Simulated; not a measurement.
## IrOs: the effect of target pressure

Crystal: IrOs.

```
Ir Os
1.0
     2.74362    0.00000    0.00000
    -1.37181    2.37605    0.00000
     0.00000    0.00000    4.36088
Ir Os
1 1
Direct
  0.33333 0.66667 0.50000
  0.00000 0.00000 0.00000
```

The cell comes from a database or a generator and needn't be the stable form of this composition.

Alike in all runs:

| Quantity | Value |
| --- | --- |
| Program | unnamed code |
| Task | relaxation of cell and atoms |
| Functional | r2SCAN |
| Potentials or basis | built-in PAW |
| Cutoff | 500 eV (not typed: the program's choice for these potentials) |
| k mesh | 11 × 11 × 6 |
| Occupations | fermi-dirac, width 0.05 eV |
| Spin | no spin polarisation |

Each run relaxes the cell or the atoms first.

```tsv
target pressure	relaxed volume (Å³/atom)
0 GPa	14.10
2 GPa	14.03
5 GPa	13.93
10 GPa	13.77
20 GPa	13.49
30 GPa	?
```

Problem. What does the run with target pressure 30 GPa give?

Solution. Relaxed volume 13.23 Å³/atom.

Worked out: In Murnaghan's law V^(-B') rises as a straight line in P. The other rows fit best with B' = 6.1, V0 = 14.10 Å³/atom and B0 = 394 GPa, which gives 13.24 Å³/atom at 30 GPa, against the run's 13.23.

Caveats: the plane-wave basis is chosen anew once the cell has moved, so the energies of steps on either side of that aren't comparable; the PAW data sets come from PBE, with cores solved anew for the run's functional, which leaves a small shift of forces and pressure.

Time and hardware: 6 timed runs behind this (r2SCAN cell relaxation; inputs of 2 atoms) needed 12 to 13 s of wall time each (median 12 s), on 2 threads of Intel Xeon Platinum 8488C (Sapphire Rapids). Launch command: `dft run input.yaml --threads 2 --pin off --max-ram 5632MiB --backend cpu --events-out ev --progress --plain --runs-dir out`. The hosts were shared with other jobs. The program was a development build.
